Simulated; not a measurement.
# WCl4 (triplet): geometry optimisation

Aim: relax a generated start of WCl4 (triplet) and see which bonds hold.

Computed with an electronic-structure code, Gaussian basis. Level: UKS PBE0/def2-TZVP.

## 1. Starting geometry

5 atoms, charge 0, spin multiplicity 3.

Atoms are counted from 1 here; the program's logs count them from 0.

Bond lengths: W1–Cl2 2.235 Å, W1–Cl3 2.235 Å, W1–Cl4 2.235 Å, W1–Cl5 2.235 Å. Angles: Cl2–W1–Cl3 109.5°, Cl2–W1–Cl4 109.5°, Cl2–W1–Cl5 109.5°, Cl3–W1–Cl4 109.5°, Cl3–W1–Cl5 109.5°, Cl4–W1–Cl5 109.5°.

Coordinates:

```xyz
5
Cl4W
W     0.0000    0.0000    0.0000
Cl    1.2886    1.2926    1.2905
Cl   -1.2935   -1.2876    1.2906
Cl   -1.2877    1.2885   -1.2955
Cl    1.2925   -1.2935   -1.2856
```

The start was built by rule and, where that kept it together, relaxed with GFN2-xTB. Sticks and bond lists go by distance. No spin-orbit coupling is included. Elements past krypton take def2 core potentials.

## 2. Relaxation

Contents of in.yaml:

```yaml
crystal:
  periodic: [false, false, false]
  atoms:
    - {symbol: W, position_ang: [0.000000, 0.000000, 0.000000]}
    - {symbol: Cl, position_ang: [1.288590, 1.292599, 1.290506]}
    - {symbol: Cl, position_ang: [-1.293457, -1.287620, 1.290616]}
    - {symbol: Cl, position_ang: [-1.287670, 1.288529, -1.295485]}
    - {symbol: Cl, position_ang: [1.292537, -1.293508, -1.285637]}
basis:
  gaussian: {orbitals: def2-TZVP}
magnetization: {spin_polarized: true, initial_magnetization: 2}
hamiltonian: {xc: pbe0}
relax: {f_tol: 0.004, max_steps: 80}
```

The run is started by

```console
dft run in.yaml --threads 1 --pin off --events-out ev --progress --plain --max-ram 2176MiB
```

The program printed:

```text
Functional definition: PBE0
  name "PBE0"
  cite "Adamo & Barone, J. Chem. Phys. 110, 6158 (1999) doi:10.1063/1.478522"
  cite "Perdew, Burke & Ernzerhof, Phys. Rev. Lett. 77, 3865 (1996) doi:10.1103/PhysRevLett.77.3865"
  parent pbe
  parameter a = 0.25
  parameter kappa = 0.804
  parameter beta = 0.06672455060314922
  exchange = (1 - a)*pbe_x(kappa = kappa, mu = beta*pi^2/3) + a*exact_x
  correlation = pbe_c(beta = beta)
1472 factors; their error is unknown
mean field evaluation 1: about -51905.6303 eV, gradient 1.3e1 eV
mean field evaluation 2: about -51904.7811 eV, gradient 2.0e1 eV
mean field evaluation 4: about -51906.4196 eV, gradient 8.7e-1 eV
mean field evaluation 8: about -51906.5912 eV, gradient 3.0e-2 eV
mean field evaluation 16: about -51906.5912 eV, gradient 2.7e-5 eV
mean field -51906.59122588 eV, -1907.5320439998 hartree, gradient 2.7e-5 eV, S^2 2.008945; 2 other end points of the search recorded, 0 dependent functions left out
the calculation of the forces begins
reference -51906.59125672 eV, -1907.5320451333 hartree; 42, 40 occupied and 146, 148 virtual orbitals, 1472 factors
relax step   1: F+E_penalty+E_count = -51906.59122588 eV  Δ(F+E_penalty+E_count) = +0.000e0 eV  max|allowed force component| = 1.468e-1 eV/Å  Δτ_max = 0.0000 Å  (44 SCF iters, accepted)
these checks for a lower state are left out or cut short: starts, cluster_reference, orbital_swaps, neighbouring_geometries, increment
1472 factors; their error is unknown
mean field -51906.59628769 eV, -1907.5322300181 hartree, gradient 5.7e-5 eV, S^2 2.009342; 0 other end points of the search recorded, 0 dependent functions left out
the calculation of the forces begins
reference -51906.59631860 eV, -1907.5322311538 hartree; 42, 40 occupied and 146, 148 virtual orbitals, 1472 factors
relax step   2: F+E_penalty+E_count = -51906.59628769 eV  Δ(F+E_penalty+E_count) = -5.062e-3 eV  max|allowed force component| = 5.095e-2 eV/Å  Δτ_max = 0.0156 Å  (36 SCF iters, accepted)
these checks for a lower state are left out or cut short: starts, cluster_reference, orbital_swaps, neighbouring_geometries, increment
1472 factors; their error is unknown
mean field evaluation 32: about -51906.4360 eV, gradient 3.0e0 eV
mean field -51906.59701581 eV, -1907.5322567757 hartree, gradient 3.9e-5 eV, S^2 2.009234; 0 other end points of the search recorded, 0 dependent functions left out
the calculation of the forces begins
reference -51906.59704669 eV, -1907.5322579108 hartree; 42, 40 occupied and 146, 148 virtual orbitals, 1472 factors
relax step   3: F+E_penalty+E_count = -51906.59701581 eV  Δ(F+E_penalty+E_count) = -7.281e-4 eV  max|allowed force component| = 1.253e-4 eV/Å  Δτ_max = 0.0041 Å  (35 SCF iters, accepted)
1472 factors; their error is unknown
mean field -51906.59701581 eV, -1907.5322567757 hartree, gradient 3.9e-5 eV, S^2 2.009234; 3 other end points of the search recorded, 0 dependent functions left out
the calculation of the forces begins
reference -51906.59704669 eV, -1907.5322579108 hartree; 42, 40 occupied and 146, 148 virtual orbitals, 1472 factors
Total energy: -51906.59704669 eV, -1907.5322579108 hartree
Atom 0 at     0.000000    -0.000000    -0.000001 Å, force    -0.000000     0.000000     0.000005 eV/Å
Atom 1 at     1.295234     1.299264     1.297161 Å, force    -0.000124    -0.000125    -0.000125 eV/Å
Atom 2 at    -1.300126    -1.294259     1.297272 Å, force     0.000125     0.000124    -0.000125 eV/Å
Atom 3 at    -1.294311     1.295175    -1.302166 Å, force     0.000124    -0.000124     0.000123 eV/Å
Atom 4 at     1.299203    -1.300179    -1.292267 Å, force    -0.000124     0.000124     0.000122 eV/Å
Dipole moment:     0.000000    -0.000000    -0.000001 e Å
```

Run time: 89 s. Hardware: 1 thread of AMD EPYC 7R43, shared host; peak memory 0.59 GiB.

The steps of the relaxation:

```tsv
step	energy from step 1 (eV)	largest force component (eV/Å)
1	0.0000	0.1468
2	-0.0051	0.0510
3	-0.0058	0.0001
```

Distances of close pairs at the start and the end, largest changes first:

```tsv
bond	before (Å)	after (Å)	change (Å)
W1–Cl4	2.235	2.247	+0.012
W1–Cl5	2.235	2.247	+0.012
W1–Cl3	2.235	2.247	+0.012
W1–Cl2	2.235	2.247	+0.012
```

Mulliken charges at the end point, from the report:

```tsv
atom	value (e)
W1	1.06
Cl2	-0.27
Cl3	-0.27
Cl4	-0.27
Cl5	-0.27
```

At the end: Bond lengths: W1–Cl2 2.247 Å, W1–Cl3 2.247 Å, W1–Cl4 2.247 Å, W1–Cl5 2.247 Å. Angles: Cl2–W1–Cl3 109.5°, Cl2–W1–Cl4 109.5°, Cl2–W1–Cl5 109.5°, Cl3–W1–Cl4 109.5°, Cl3–W1–Cl5 109.5°, Cl4–W1–Cl5 109.5°.

## 3. What came out

| quantity | value |
| --- | --- |
| steps | 3 |
| energy gained | 0.006 eV |
| shift from the start (rms) | 0.010 Å |
| total energy | -51906.5970 eV |
| dipole moment | 0.00 D |
| ⟨S²⟩ | 2.009 |

What this shows: The bonds of the start are those of the end. W1–Cl4 went from 2.235 to 2.247 Å. No vibrations were run, so this is a stationary point, not a proven minimum, and this spin need not be the ground state's.
